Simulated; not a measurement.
# Molecular dynamics of Ta2O5

The input (input.yaml):

```yaml
accuracy: low
crystal:
  lattice:
    - [-3.852354, -4.082846, 0.0]
    - [3.852354, -4.082846, 0.0]
    - [0.0, 0.0, 6.513486]
  atoms:
    - { symbol: Ta, position: [0.25, 0.75, 0.5] }
    - { symbol: Ta, position: [0.5, 0.5, 0.0] }
    - { symbol: O, position: [0.5, 0.5, 0.319] }
    - { symbol: O, position: [0.5, 0.5, 0.681] }
    - { symbol: O, position: [0.0, 0.5, 0.5] }
    - { symbol: O, position: [0.25, 0.75, 0.0] }
    - { symbol: O, position: [0.25, 0.25, 0.0] }
    - { symbol: Ta, position: [0.75, 0.25, 0.5] }
    - { symbol: Ta, position: [0.0, 0.0, 0.0] }
    - { symbol: O, position: [0.0, 0.0, 0.319] }
    - { symbol: O, position: [0.0, 0.0, 0.681] }
    - { symbol: O, position: [0.5, 0.0, 0.5] }
    - { symbol: O, position: [0.75, 0.25, 0.0] }
    - { symbol: O, position: [0.75, 0.75, 0.0] }
basis:
  ecutwfc: 420.0
kpoints:
  mp_grid: { grid: [2, 2, 2] }
hamiltonian:
  xc: pbe
  pseudopotentials: { kind: paw, paw: { folder: soft_1 } }
scf:
  occupations: { method: fermi_dirac, width: 0.3 }
  lower_state_search: "off"
md:
  timestep: 1.12
  n_steps: 200
  ensemble: nvt_langevin
  temperature: 3500.0
  initial_velocities: maxwell_boltzmann
  seed: 254964
  friction: 0.02
```

Run as:

```bash
$ dft run input.yaml --threads 1 --pin off --max-ram 3072MiB --backend cpu --events-out ev --progress --plain --runs-dir out
```

It starts from an unrelaxed structure (largest force component 0.24 eV/Å).

Output, in part (step lines):

```
md step     0: t =     0.00 fs  T =  3250.0 K  F+E_penalty+E_count = -45416.50530833 eV  E_kin = 5.881330 eV  (12 SCF iters)
md step     1: t =     1.12 fs  T =  3099.1 K  F+E_penalty+E_count = -45416.45552895 eV  E_kin = 5.608167 eV  (9 SCF iters)
md step     2: t =     2.24 fs  T =  3220.6 K  F+E_penalty+E_count = -45416.33364592 eV  E_kin = 5.828122 eV  (9 SCF iters)
md step     3: t =     3.36 fs  T =  3232.3 K  F+E_penalty+E_count = -45416.14941870 eV  E_kin = 5.849345 eV  (9 SCF iters)
md step     4: t =     4.48 fs  T =  3089.3 K  F+E_penalty+E_count = -45415.91605957 eV  E_kin = 5.590587 eV  (9 SCF iters)
md step     5: t =     5.60 fs  T =  3009.2 K  F+E_penalty+E_count = -45415.63896878 eV  E_kin = 5.445566 eV  (7 SCF iters)
md step     6: t =     6.72 fs  T =  2542.8 K  F+E_penalty+E_count = -45415.33357716 eV  E_kin = 4.601517 eV  (7 SCF iters)
md step     7: t =     7.84 fs  T =  2580.9 K  F+E_penalty+E_count = -45415.04359590 eV  E_kin = 4.670540 eV  (7 SCF iters)
[... lines left out ...]
md step   199: t =   222.88 fs  T =  3667.6 K  F+E_penalty+E_count = -45412.67210491 eV  E_kin = 6.637118 eV  (7 SCF iters)
md step   200: t =   224.00 fs  T =  3559.2 K  F+E_penalty+E_count = -45412.70075949 eV  E_kin = 6.440837 eV  (9 SCF iters)
```

The steps, from the saved trajectory:

| time (fs) | T (K) | potential energy less start (eV) |
| --- | --- | --- |
| 0 | 3250 | 0.000 |
| 6.72 | 2543 | 1.172 |
| 13.44 | 2052 | 2.596 |
| 20.16 | 1821 | 3.400 |
| 26.88 | 1768 | 3.438 |
| 33.6 | 2042 | 3.666 |
| 40.32 | 2419 | 3.354 |
| 47.04 | 3465 | 2.187 |
| 53.76 | 3100 | 2.160 |
| 60.48 | 3790 | 2.526 |
| 67.2 | 3630 | 2.367 |
| 73.92 | 4001 | 2.432 |
| 80.64 | 3870 | 1.500 |
| 87.36 | 3167 | 1.550 |
| 94.08 | 3463 | 1.250 |
| 100.8 | 3211 | 1.197 |
| 107.52 | 3620 | 1.221 |
| 114.24 | 3808 | 1.469 |
| 120.96 | 3728 | 1.623 |
| 127.68 | 3764 | 2.079 |
| 134.4 | 3042 | 2.595 |
| 141.12 | 2217 | 3.458 |
| 147.84 | 3636 | 2.191 |
| 154.56 | 2595 | 2.614 |
| 161.28 | 3851 | 2.834 |
| 168 | 4288 | 1.560 |
| 174.72 | 3851 | 2.033 |
| 181.44 | 3929 | 1.651 |
| 188.16 | 3242 | 2.440 |
| 194.88 | 3339 | 3.197 |
| 201.6 | 4671 | 3.190 |
| 208.32 | 3878 | 4.930 |
| 215.04 | 4022 | 4.205 |
| 221.76 | 3922 | 3.824 |

The run went to its last step. A run of 0.22 ps of so small a system gives no equilibrium averages. Limits of this set-up: coarse k mesh, low accuracy level.

Mean squared displacements from the first frame to the last, about the centre of mass: Ta 0.31 Å², O 1.20 Å².

Last frame:

```xyz
14
Lattice="-3.8524 -4.0828 0.0000 3.8524 -4.0828 0.0000 0.0000 0.0000 6.5135" Properties=species:S:1:pos:R:3
Ta 1.967 -4.232 3.342
Ta -0.313 -3.173 -0.522
O -1.039 -3.748 1.122
O -0.070 -4.921 2.913
O 1.051 -1.725 2.891
O 1.522 -3.733 -0.957
O 0.429 -1.473 0.319
Ta -1.760 -4.254 3.106
Ta -0.466 0.188 -0.306
O -1.611 0.156 1.435
O -0.220 0.643 3.261
O -1.220 -2.001 3.268
O -1.728 -4.305 -1.413
O 0.476 -6.575 -0.423
```

Run time: 19 min on 1 thread of Arm Neoverse V1 (shared host), peak memory 0.53 GiB.
